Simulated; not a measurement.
# MgS: optics and band edges

Aim: levels on a fine mesh, and what follows from them: optical spectra of independent particles, band edges or the Fermi surface. Runs: cell and atoms relaxed (PAW); reference run (PAW); unstrained (PAW); all lengths changed by -0.5 % (PAW); all lengths changed by +0.5 % (PAW); z strained by -0.5 %, x and y held (PAW); z strained by +0.5 %, x and y held (PAW); equal xy, yz and zx engineering shears of -0.5 % (PAW); equal xy, yz and zx engineering shears of +0.5 % (PAW); atom 1 moved by (0.010, 0.010, 0.010) Å (PAW); atom 1 moved by (-0.010, -0.010, -0.010) Å (PAW).

Method: DFT LDA, frozen-core PAW, scalar-relativistic unless said.

### Step 1. The starting structure

It takes space group Fm-3m (No. 225, cubic). Conventional cell: a = 5.203 Å, b = 5.203 Å, c = 5.203 Å, α = 90.00°, β = 90.00°, γ = 90.00°. Mg (site symmetry m-3m) is surrounded by 6 S at 2.60 Å. Around S (site symmetry m-3m) lie 6 Mg at 2.60 Å.

As a file:

```cif
data_structure
_symmetry_space_group_name_H-M 'P 1'
_symmetry_Int_Tables_number 1
_cell_length_a 3.6793
_cell_length_b 3.6793
_cell_length_c 3.6793
_cell_angle_alpha 60.000
_cell_angle_beta 60.000
_cell_angle_gamma 60.000
_cell_volume 35.22
loop_
_atom_site_label
_atom_site_type_symbol
_atom_site_fract_x
_atom_site_fract_y
_atom_site_fract_z
_atom_site_occupancy
Mg1 Mg 0.00000 0.00000 0.00000 1
S1 S 0.50000 0.50000 0.50000 1
```

Cartesian axes are those of the input's lattice vectors. The structure goes back to a database entry.

### Step 2. Cell and atoms relaxed, PAW

The input, input.yaml:

```yaml
crystal:
  lattice:
    - [0.0, 2.60165, 2.60165]
    - [2.60165, 0.0, 2.60165]
    - [2.60165, 2.60165, 0.0]
  atoms:
    - { symbol: Mg, position: [0.0, 0.0, 0.0] }
    - { symbol: S, position: [0.5, 0.5, 0.5] }
kpoints:
  mp_grid: { grid: [12, 12, 12] }
scf:
  occupations: { method: fermi_dirac, width: 0.05 }
hamiltonian:
  xc: lda
  pseudopotentials: { kind: paw }
relax:
  f_tol: 0.002
  max_steps: 80
  cell: {}
output:
  forces: true
  stress: true
  write_density: true
  write_potential: true
  elf: true
  volumetric_format: npy
```

On the command line:

```
dft run input.yaml --threads 1 --pin off --max-ram 3072MiB --backend cpu --events-out ev --progress --plain --runs-dir out
```

Log, shortened:

```text
[...]
Pseudopotentials: kind: paw
Pseudopotential: Mg, paw, valence charge 10, recommended cutoff 420 eV (normal), Mg.paw
Pseudopotential: S, paw, valence charge 6, recommended cutoff 420 eV (normal), S.paw
Functional definition: SPW92
[...]
Crystal: 2 atoms, lattice volume = 35.219 Å³
Basis set: ecut = 420 eV, 701 PW (Γ)
Bands: 12, of which v1, the nominal top of the filled ones, is band 8 counted from 1 (7 counted from 0)
Symmetry: 48 space group operations
Space group: Fm-3m (ITA 225), of the structure as read, at distance tolerance 3.3e-5 Å
k-points: 72 of 1728
[...]
SCF iter   1: F=—  HF=-2774.169607 eV  |F-HF|=—  |Δ(HF+E_count)|=         —  Δρ=6.72e-3  dr2=9.27e-3  ethr=1.77e-3  ⟨swp⟩=6.2  Hψ=5190  notcnv=0
[...]
relax step   1: F+E_penalty+E_count = -2774.16309096 eV  Δ(F+E_penalty+E_count) = +0.000e0 eV  max|allowed force component| = 2.934e-30 eV/Å  Δτ_max = 0.0000 Å  P = -3.281 GPa  Ω = 35.219 Å³  (6 SCF iters, dr2 threshold 1.00e-7 eV, accepted)
[...]
relax step   3: F+E_penalty+E_count = -2774.17893828 eV  Δ(F+E_penalty+E_count) = -4.041e-4 eV  max|allowed force component| = 1.331e-30 eV/Å  Δτ_max = 0.0000 Å  P = +0.039 GPa  Ω = 33.719 Å³  energy of the carried Pulay correction = +8.859e-5 eV  (4 SCF iters, dr2 threshold 2.00e-7 eV, accepted)
[...]
relax step   4: F+E_penalty+E_count = -2774.17885341 eV  Δ(F+E_penalty+E_count) = +8.487e-5 eV  max|allowed force component| = 1.676e-30 eV/Å  Δτ_max = 0.0000 Å  P = +0.038 GPa  Ω = 33.719 Å³  stress off target by 3.82e-2 GPa  SCF on the basis re-selected at this cell (its energy is not [...]
SCF converged after 5 iterations
Free energy (F): -2774.178853 eV
[...]
E sigma→0 (E₀):  -2774.178853 eV
Fermi energy:    8.068273 eV
[...]
--- Forces (eV/Å), atoms counted from 1 ---
  atom   1  Mg    -0.00000000     0.00000000    -0.00000000
  atom   2  S      0.00000000    -0.00000000    -0.00000000
[...]
--- Stress (GPa, compression-positive) ---
        0.038238      -0.000000      -0.000000
       -0.000000       0.038238      -0.000000
       -0.000000       0.000000       0.038238
  P = ⅓ Tr σ = 0.0382 GPa (0.382 kbar)
--- Band table (eV; the first three rows and the last of 72) ---
  k-point 0: bands = ["-67.2269", "-34.6530", "-34.6530", "-34.6530", "-6.2062", "6.7025", "6.7025", "6.7025", "10.5325", "14.4675", "14.4675", "14.4675"]
[...]
--- Relaxed structure (3 steps of the walk, 3 accepted, 1 SCFs on fresh bases) ---
  F+E_penalty+E_count = -2774.17885341 eV   max|allowed force component| = 1.676e-30 eV/Å   (the final SCF, on the basis selected at the relaxed cell)
  cell:  # Å, volume = 33.7192 Å³
    - [-4.840603431250811e-34, 2.564182451791477, 2.564182451791477]
    - [2.564182451791477, -5.350140634540371e-34, 2.564182451791477]
    - [2.564182451791477, 2.564182451791477, -8.152595252632945e-34]
  atoms:
    - { symbol: Mg, position: [2.698910148921379e-36, -3.0844687416229884e-36, -3.0844687416223964e-36] }
    - { symbol: S, position: [0.5, 0.5, 0.5] }
```

It took 3 s on 1 thread of Intel Xeon 6975P-C (Granite Rapids), shared host; peak memory 0.37 GiB.

Step by step:

```tsv
step	energy from step 1 (eV/cell)	largest force component (eV/Å)	pressure (GPa)	volume (Å³)
1	0.0000	0.0000	-3.28	35.22
2	-0.0154	0.0000	-0.55	33.96
3	-0.0158	0.0000	0.04	33.72
4	-0.0158	0.0000	0.04	33.72
```

Step 1 is the start. Step 4 repeats the geometry before on a plane-wave basis chosen anew for that cell, so the energy can jump there without any move; the table keeps such jumps.

| input's cell | before | after | change |
| --- | --- | --- | --- |
| a (Å) | 3.679 | 3.626 | -1.4 % |
| b (Å) | 3.679 | 3.626 | -1.4 % |
| c (Å) | 3.679 | 3.626 | -1.4 % |
| volume (Å³/atom) | 17.61 | 16.86 | -4.3 % |

### Step 3. Reference run, fine mesh, PAW

The input, input.yaml:

```yaml
crystal:
  lattice:
    - [0.0, 2.56418245179, 2.56418245179]
    - [2.56418245179, 0.0, 2.56418245179]
    - [2.56418245179, 2.56418245179, 0.0]
  atoms:
    - { symbol: Mg, position: [0.0, 0.0, 0.0] }
    - { symbol: S, position: [0.5, 0.5, 0.5] }
kpoints:
  mp_grid: { grid: [8, 8, 8] }
scf:
  occupations: { method: fixed }
hamiltonian:
  xc: lda
  pseudopotentials: { kind: paw }
output:
  forces: true
  stress: true
  eigenvalues: true
  eigenstates:
    nscf_kmesh: { grid: [14, 14, 14] }
    de_dk: true
    e_range: [-9, 12.64929769814]
  optics:
    e_range: [0, 20]
    de: 0.2
    sigma: 0.1
    bands: { spectra_wanted_up_to: 20 }
    nscf_kmesh: { grid: [14, 14, 14] }
checkpoint:
  write: ck
  write_wavefunctions: false
```

On the command line:

```
dft run input.yaml --threads 1 --pin off --max-ram 3072MiB --backend cpu --events-out ev --progress --plain --runs-dir out
```

Log:

```text
Engine: dft
[... 4 set-up lines as earlier in the session ...]
  exchange = slater_x
  correlation = pw_c
Crystal: 2 atoms, lattice volume = 33.719 Å³
Basis set: ecut = 420 eV, 645 PW (Γ)
Bands: 12, of which v1, the nominal top of the filled ones, is band 8 counted from 1 (7 counted from 0)
[... 1 set-up line as earlier in the session ...]
Space group: Fm-3m (ITA 225), of the structure as read, at distance tolerance 3.2e-5 Å
k-points: 29 of 512
Non-local potential: Mg, projectors of the file, l = 0: 3, l = 1: 2, l = 2: 1
Non-local potential: S, projectors of the file, l = 0: 2, l = 1: 2, l = 2: 2
PAW form: soft (Blöchl's): semilocal exchange-correlation on the pseudo side does not see the compensation charge
PAW frozen core: Mg, regenerated for the run's functional, and the local potential with it (the file was generated under x = pbe(κ = 0.804, μ = 0.2195149727645171), c = pbe(β = 0.06672455060314922))
PAW frozen core: S, regenerated for the run's functional, and the local potential with it (the file was generated under x = pbe(κ = 0.804, μ = 0.2195149727645171), c = pbe(β = 0.06672455060314922))
PAW one-centre angular grid: Mg, 110 points (default); XC on 64 Gauss nodes
PAW one-centre angular grid: S, 110 points (default); XC on 64 Gauss nodes
Initial density: superposition of atomic densities (neutral atoms: chi_scale 0, normalization atom), corrected by the library's trained network
Initial wavefunctions: pseudopotential atomic-orbital guess
Functional: x = slater, c = lda
SCF iter   1: F=—  HF=-2774.185341 eV  |F-HF|=—  |Δ(HF+E_count)|=         —  Δρ=6.79e-3  dr2=8.46e-3  ethr=1.77e-3  ⟨swp⟩=5.2  Hψ=1871  notcnv=0  defer=46
preconditioner: auto → none  [insulator: Δε(μ)=2.602 eV  Ē_g=11.832 eV  n_scr=8 (ndim 8)  ℏωp=18.1 eV  f_vac=0.000  ε∞_Penn≈3.3]
SCF iter   2: F=—  HF=-2774.179280 eV  |F-HF|=—  |Δ(HF+E_count)|=   6.06e-3  Δρ=2.77e-3  dr2=1.51e-3  ethr=5.29e-5  ⟨swp⟩=2.6  Hψ=844  notcnv=0  defer=52
SCF iter   3: F=—  HF=-2774.178587 eV  |F-HF|=—  |Δ(HF+E_count)|=   6.93e-4  Δρ=4.63e-4  dr2=6.27e-5  ethr=9.45e-6  ⟨swp⟩=2.0  Hψ=643  notcnv=0  defer=52
SCF iter   4: F=—  HF=-2774.178573 eV  |F-HF|=—  |Δ(HF+E_count)|=   1.46e-5  Δρ=2.44e-4  dr2=3.37e-5  ethr=3.92e-7  ⟨swp⟩=2.0  Hψ=464  notcnv=0  defer=44
SCF iter   5: F=—  HF=-2774.178561 eV  |F-HF|=—  |Δ(HF+E_count)|=   1.20e-5  Δρ=5.00e-5  dr2=1.30e-6  ethr=2.11e-7  ⟨swp⟩=2.0  Hψ=438  notcnv=0
SCF iter   6: F=—  HF=-2774.178562 eV  |F-HF|=—  |Δ(HF+E_count)|=   6.75e-7  Δρ=6.05e-6  dr2=1.51e-8  ethr=8.13e-9  ⟨swp⟩=2.0  Hψ=457  notcnv=0
SCF iter   7: F=—  HF=-2774.178562 eV  |F-HF|=—  |Δ(HF+E_count)|=   5.43e-9  Δρ=6.32e-7  dr2=1.06e-10  ethr=9.45e-11  ⟨swp⟩=2.0  Hψ=450  notcnv=0
SCF iter   8: F=-2774.178562 eV  HF=-2774.178562 eV  |F-HF|=9.09e-13  |Δ(HF+E_count)|=  6.23e-11  Δρ=1.96e-8  dr2=1.60e-13  ethr=1.00e-12  ⟨swp⟩=7.0  Hψ=1761  notcnv=0
SCF 1 converged in 8 iterations: F = -2774.178562 eV  dr2 = 1.60e-13
NSCF: frozen V_eff on 104 k-points
Optics k sum: 0 of 104 k-points
[...]
NSCF: frozen V_eff on 1 k-points
NSCF: frozen V_eff on 1 k-points
NSCF: frozen V_eff on 104 k-points
output.optics: what the bands over the 27 summed would add to eps1, eps2 and the energy-loss function is held between a lower and an upper bound (7 Lanczos steps). eps1, eps2 and their loss function (loss_summed_bands) are given on every row as the summed bands alone make them. Along an axis, on a row where the two bounds hold the loss function to about 1 % of the greater of itself and 0.5 % of |1/eps|, its cell (loss_completed) is given, with the completed eps1 and eps2 that it is formed of (a cell that is left empty reads nan in the table and null in the record). The two bounds hold it so along every axis on all 101 rows up to 20.000 eV. The run works to bound the rows up to 20.000 eV and no higher ones: a peak of the loss function over that energy may be left empty with no warning. To have the run work for it, set output.optics.bands.spectra_wanted_up_to to a higher energy. perfect_screening_sum, loss_f_sum_n_eff and, beside carriers, perfect_screening_limit are those of loss_summed_bands: over the bounded function the two sums would run over rows that are not all bounded, and lack what the bands left out lay past the top of the energy grid. Bounded is said of the bands left out alone, which are those that the basis at basis.ecutwfc holds: it says nothing of that cutoff, of the k-point mesh, of what the sum inside its cells errs by (eps2_relative_error), of the factors of all_electron_strengths, nor of how far the SCF is converged. The bands left out are taken at the k-points, and what their mean over the points' cells stands off that by is in neither bound: the run's estimate of it, which the test of a row counts in, is 0.02 % of |eps| at the most among the values given; where the mean stood off by over 0.5 % the points' spread read 0.1 to 3 times that
SCF converged after 8 iterations
Free energy (F): -2774.178562 eV
Harris-Foulkes:  -2774.178562 eV  (|F-HF|=9.09e-13)
Internal energy: -2774.178562 eV  (E = F + TS)
E sigma→0 (E₀):  -2774.178562 eV
Fermi energy:    6.702860 eV
--- Per-component energies (eV) ---
  E_band       = -325.697806
  E_kinetic    = 186.790195
  E_local      = -1644.902818  (includes V_loc(G=0)·N_el)
  E_nonlocal   = 125.285531
  E_hartree    = 584.740172
  E_xc         = -127.126443
  E_vxc        = -127.869076  (∫ρ·V_xc dr)
  E_paw        = -840.277846  (= ΣΔE_a)
  E_vpaw       = -34.481989  (= ΣTr[D̂ρ^β])
  E_aug_tail   = 0.000004  (compensation charges beyond the density's cutoff)
  E_ewald      = -1058.991033
  E_core_change = 0.303677  (= ΣΔE_core)
  E_smearing   = -0.000000  (= −TS)
  E_closure    = 0.000000  (closes the sum)
  Σ components = -2774.178562   (vs F -2774.178562, Δ=0.00e0)
--- Forces (eV/Å), atoms counted from 1 ---
  atom   1  Mg    -0.00000000     0.00000000     0.00000000
  atom   2  S      0.00000000     0.00000000    -0.00000000
  max |Σ_I F_I| component: 4.16e-30 eV/Å
--- Stress (GPa, compression-positive) ---
        0.041303      -0.000000       0.000000
       -0.000000       0.041303      -0.000000
        0.000000      -0.000000       0.041303
  P = ⅓ Tr σ = 0.0413 GPa (0.413 kbar)
--- Band table (eV; the first three rows and the last of 29) ---
  k-point 0: bands = ["-67.2272", "-34.6533", "-34.6533", "-34.6533", "-6.2059", "6.7029", "6.7029", "6.7029", "10.5326", "14.4676", "14.4676", "14.4676"]
  k-point 1: bands = ["-67.2271", "-34.6546", "-34.6535", "-34.6535", "-6.0410", "5.5974", "6.5911", "6.5911", "11.3305", "14.1920", "14.7331", "14.7331"]
  k-point 2: bands = ["-67.2270", "-34.6576", "-34.6539", "-34.6539", "-5.5918", "3.7359", "6.3494", "6.3494", "11.6272", "14.3836", "14.3836", "15.0787"]
  k-point 28: bands = ["-67.2266", "-34.6587", "-34.6587", "-34.6566", "-4.2934", "3.2419", "3.2419", "4.1659", "11.9426", "14.5747", "14.5747", "14.7193"]
--- Fermi surface from the table of eigenstates not read: on its mesh, or on one of the eight of every second point, the electrons fill whole bands (an insulator's do; a metal wants a denser output.eigenstates.nscf_kmesh) ---
```

Wall time 11 s (1 thread of Intel Xeon 6975P-C (Granite Rapids), shared host); peak memory 0.72 GiB.

Dielectric function (mesh 14×14×14, lines of 0.1 eV; smoothed further over energy, so single values depart from the program's file; independent particles, no excitons); n, R and the loss function are for light polarised along x:

```tsv
E (eV)	Re εxx	Im εxx	n	R	loss
1.0	6.31	0.00	2.51	0.185	0.000
1.8	6.62	0.00	2.57	0.194	0.000
2.6	7.22	0.00	2.69	0.209	0.000
3.4	8.38	0.00	2.89	0.237	0.000
4.2	10.95	0.59	3.31	0.288	0.005
5.0	16.35	5.18	4.09	0.378	0.018
5.8	10.97	16.02	3.90	0.447	0.042
6.6	-2.62	10.73	2.05	0.492	0.088
7.4	1.17	10.61	2.43	0.412	0.093
8.2	-4.16	9.54	1.77	0.527	0.088
9.0	-4.26	4.36	0.96	0.575	0.117
9.8	-3.05	3.06	0.80	0.539	0.164
10.6	-2.63	2.33	0.66	0.545	0.189
11.4	-2.25	1.57	0.50	0.581	0.208
12.2	-1.84	1.06	0.38	0.611	0.235
13.0	-1.43	0.78	0.32	0.612	0.294
13.8	-1.10	0.52	0.24	0.644	0.348
14.6	-0.73	0.39	0.22	0.612	0.566
15.4	-0.50	0.32	0.22	0.574	0.902
16.2	-0.30	0.26	0.22	0.517	1.653
17.0	-0.15	0.22	0.24	0.448	3.076
17.8	-0.03	0.21	0.30	0.339	4.603
18.6	0.07	0.20	0.37	0.235	4.473
19.4	0.18	0.15	0.45	0.153	2.779
```

On the fine mesh the gap is 2.649 eV and the least direct gap 3.830 eV.

### Step 4. Reference run, band extrema, PAW

The input, input.yaml:

```yaml
crystal:
  lattice:
    - [0.0, 2.56418245179, 2.56418245179]
    - [2.56418245179, 0.0, 2.56418245179]
    - [2.56418245179, 2.56418245179, 0.0]
  atoms:
    - { symbol: Mg, position: [0.0, 0.0, 0.0] }
    - { symbol: S, position: [0.5, 0.5, 0.5] }
kpoints:
  mp_grid: { grid: [8, 8, 8] }
scf:
  occupations: { method: fixed }
hamiltonian:
  xc: lda
  pseudopotentials: { kind: paw }
output:
  eigenstates:
    kpoints:
      - [0.0, -0.5, -0.5]
      - [0.0, -0.497959488, -0.497959488]
      - [0.0, -0.495918977, -0.495918977]
      - [0.0, -0.491837954, -0.491837954]
      - [0.002040512, -0.5, -0.497959488]
      - [0.004081023, -0.5, -0.495918977]
      - [0.008162046, -0.5, -0.491837954]
      - [0.002040512, -0.497959488, -0.5]
      - [0.004081023, -0.495918977, -0.5]
      - [0.008162046, -0.491837954, -0.5]
      - [0.00144286, -0.49855714, -0.497114281]
      - [0.002885719, -0.497114281, -0.494228562]
      - [0.005771438, -0.494228562, -0.488457124]
      - [0.002885719, -0.49855714, -0.49855714]
      - [0.005771438, -0.497114281, -0.497114281]
      - [0.011542876, -0.494228562, -0.494228562]
      - [0.00235618, -0.49764382, -0.49764382]
      - [0.00471236, -0.49528764, -0.49528764]
      - [0.009424719, -0.490575281, -0.490575281]
      - [-0.000833035, -0.500833035, -0.498333929]
      - [-0.001666071, -0.501666071, -0.496667859]
      - [-0.003332141, -0.503332141, -0.493335717]
      - [0.0, 0.0, 0.0]
      - [0.0, 0.002040512, 0.002040512]
      - [0.0, 0.004081023, 0.004081023]
      - [0.0, 0.008162046, 0.008162046]
      - [0.002040512, 0.0, 0.002040512]
      - [0.004081023, 0.0, 0.004081023]
      - [0.008162046, 0.0, 0.008162046]
      - [0.002040512, 0.002040512, 0.0]
      - [0.004081023, 0.004081023, 0.0]
      - [0.008162046, 0.008162046, 0.0]
      - [0.00144286, 0.00144286, 0.002885719]
      - [0.002885719, 0.002885719, 0.005771438]
      - [0.005771438, 0.005771438, 0.011542876]
      - [0.00235618, 0.00235618, 0.00235618]
      - [0.00471236, 0.00471236, 0.00471236]
      - [0.009424719, 0.009424719, 0.009424719]
      - [-0.000833035, -0.000833035, 0.001666071]
      - [-0.001666071, -0.001666071, 0.003332141]
      - [-0.003332141, -0.003332141, 0.006664283]
    de_dk: true
    e_range: [-3, 5.648975125944]
checkpoint:
  read: ck
  post_process_only: true
```

On the command line:

```
dft run input.yaml --threads 1 --pin off --max-ram 3072MiB --backend cpu --events-out ev --progress --plain --runs-dir out
```

Log, shortened:

```text
[...]
[... 4 set-up lines as earlier in the session ...]
[...]
Crystal: 2 atoms, lattice volume = 33.719 Å³
Basis set: ecut = 420 eV, 645 PW (Γ)
Bands: 12, of which v1, the nominal top of the filled ones, is band 8 counted from 1 (7 counted from 0)
[... 2 set-up lines as earlier in the session ...]
k-points: 29 of 512
[...]
Stability of the state it starts from, as read at its close in the unpolarized treatment: not read negative (Ritz values of 1 − χ₀K, real part plus size of imaginary part, from 0.98 to 1.1, by its mixing steps under the symmetry group of the SCF that read it)
[...]
NSCF: frozen V_eff on 29 k-points
SCF 1: post-processed at a frozen density
NSCF: frozen V_eff on 41 k-points
post-processed at a frozen density (a non-self-consistent diagonalisation pass)
Frozen density: held to its close (this run's Kohn–Sham map moves it by 0.788 times the closing residual that it is held to, a close tighter than 2.5e-8 e/Å³ being held as that figure; up to 4 times is held)
Free energy (F): -2774.178562 eV
[...]
E sigma→0 (E₀):  -2774.178562 eV
Fermi energy:    6.702860 eV
[...]
--- Band table (eV; the first three rows and the last of 29) ---
  k-point 0: bands = ["-67.2272", "-34.6533", "-34.6533", "-34.6533", "-6.2059", "6.7029", "6.7029", "6.7029", "10.5326", "14.4676", "14.4676", "14.4676"]
[...]
```

It took 0.68 s on 1 thread of Intel Xeon 6975P-C (Granite Rapids), shared host; peak memory 0.28 GiB.

Band extrema and masses (electron masses, negative for holes; branches count from the edge):

```tsv
side	k	valleys	level (eV)	direction	branch	mass
conduction	X	3	2.649	100	1	0.530
conduction	X	3	2.649	010	1	0.285
conduction	X	3	2.649	001	1	0.285
conduction	X	3	2.649	110	1	0.370
conduction	X	3	2.649	111	1	0.337
valence	Γ	1	0.000	100	1	-0.887
valence	Γ	1	0.000	100	2	-0.887
valence	Γ	1	0.000	100	3	-0.247
valence	Γ	1	0.000	010	1	-0.887
valence	Γ	1	0.000	010	2	-0.887
valence	Γ	1	0.000	010	3	-0.247
valence	Γ	1	0.000	001	1	-0.887
valence	Γ	1	0.000	001	2	-0.887
valence	Γ	1	0.000	001	3	-0.247
valence	Γ	1	0.000	110	1	-8.439
valence	Γ	1	0.000	110	2	-0.887
valence	Γ	1	0.000	110	3	-0.198
valence	Γ	1	0.000	111	1	-2.200
valence	Γ	1	0.000	111	2	-2.200
valence	Γ	1	0.000	111	3	-0.186
```

### Step 5. Unstrained, PAW

The input, input.yaml:

```yaml
crystal:
  lattice:
    - [0.0, 2.56418245179, 2.56418245179]
    - [2.56418245179, 0.0, 2.56418245179]
    - [2.56418245179, 2.56418245179, 0.0]
  atoms:
    - { symbol: Mg, position: [0.0, 0.0, 0.0] }
    - { symbol: S, position: [0.5, 0.5, 0.5] }
kpoints:
  mp_grid: { grid: [8, 8, 8] }
scf:
  occupations: { method: fixed }
  convergence: { dr2_threshold: 1.0e-10 }
hamiltonian:
  xc: lda
  pseudopotentials: { kind: paw }
output:
  forces: true
  stress: true
  eigenstates:
    kpoints:
      - [0.0, 0.0, 0.0]
      - [0.0, -0.5, -0.5]
      - [-0.5, 0.0, -0.5]
      - [-0.5, -0.5, 0.0]
      - [-0.5, 0.0, 0.0]
      - [0.0, -0.5, 0.0]
      - [0.0, 0.0, -0.5]
      - [-0.5, -0.5, -0.5]
  eigenvalues: true
```

On the command line:

```
dft run input.yaml --threads 1 --pin off --max-ram 3072MiB --backend cpu --events-out ev --progress --plain --runs-dir out
```

Log, shortened:

```text
[...]
[... 4 set-up lines as earlier in the session ...]
[...]
Crystal: 2 atoms, lattice volume = 33.719 Å³
Basis set: ecut = 420 eV, 645 PW (Γ)
Bands: 12, of which v1, the nominal top of the filled ones, is band 8 counted from 1 (7 counted from 0)
[... 2 set-up lines as earlier in the session ...]
k-points: 29 of 512
[...]
SCF iter   1: F=—  HF=-2774.185341 eV  |F-HF|=—  |Δ(HF+E_count)|=         —  Δρ=6.79e-3  dr2=8.46e-3  ethr=1.77e-3  ⟨swp⟩=5.2  Hψ=1871  notcnv=0  defer=46
[...]
SCF iter   8: F=-2774.178562 eV  HF=-2774.178562 eV  |F-HF|=0.00e0  |Δ(HF+E_count)|=  6.23e-11  Δρ=1.95e-8  dr2=1.60e-13  ethr=1.00e-12  ⟨swp⟩=5.0  Hψ=1437  notcnv=0
[...]
NSCF: frozen V_eff on 8 k-points
SCF converged after 8 iterations
Free energy (F): -2774.178562 eV
[...]
E sigma→0 (E₀):  -2774.178562 eV
Fermi energy:    6.702860 eV
[...]
--- Forces (eV/Å), atoms counted from 1 ---
  atom   1  Mg    -0.00000000     0.00000000     0.00000000
  atom   2  S      0.00000000    -0.00000000     0.00000000
[...]
--- Stress (GPa, compression-positive) ---
        0.041303      -0.000000      -0.000000
        0.000000       0.041303       0.000000
       -0.000000       0.000000       0.041303
  P = ⅓ Tr σ = 0.0413 GPa (0.413 kbar)
--- Band table (eV; the first three rows and the last of 29) ---
  k-point 0: bands = ["-67.2272", "-34.6533", "-34.6533", "-34.6533", "-6.2059", "6.7029", "6.7029", "6.7029", "10.5326", "14.4676", "14.4676", "14.4676"]
[...]
```

Wall time 0.64 s (1 thread of Intel Xeon 6975P-C (Granite Rapids), shared host); peak memory 0.32 GiB.

Gap on the 8×8×8 mesh: 2.6490 eV.

(Continued in part 2 of 2.)
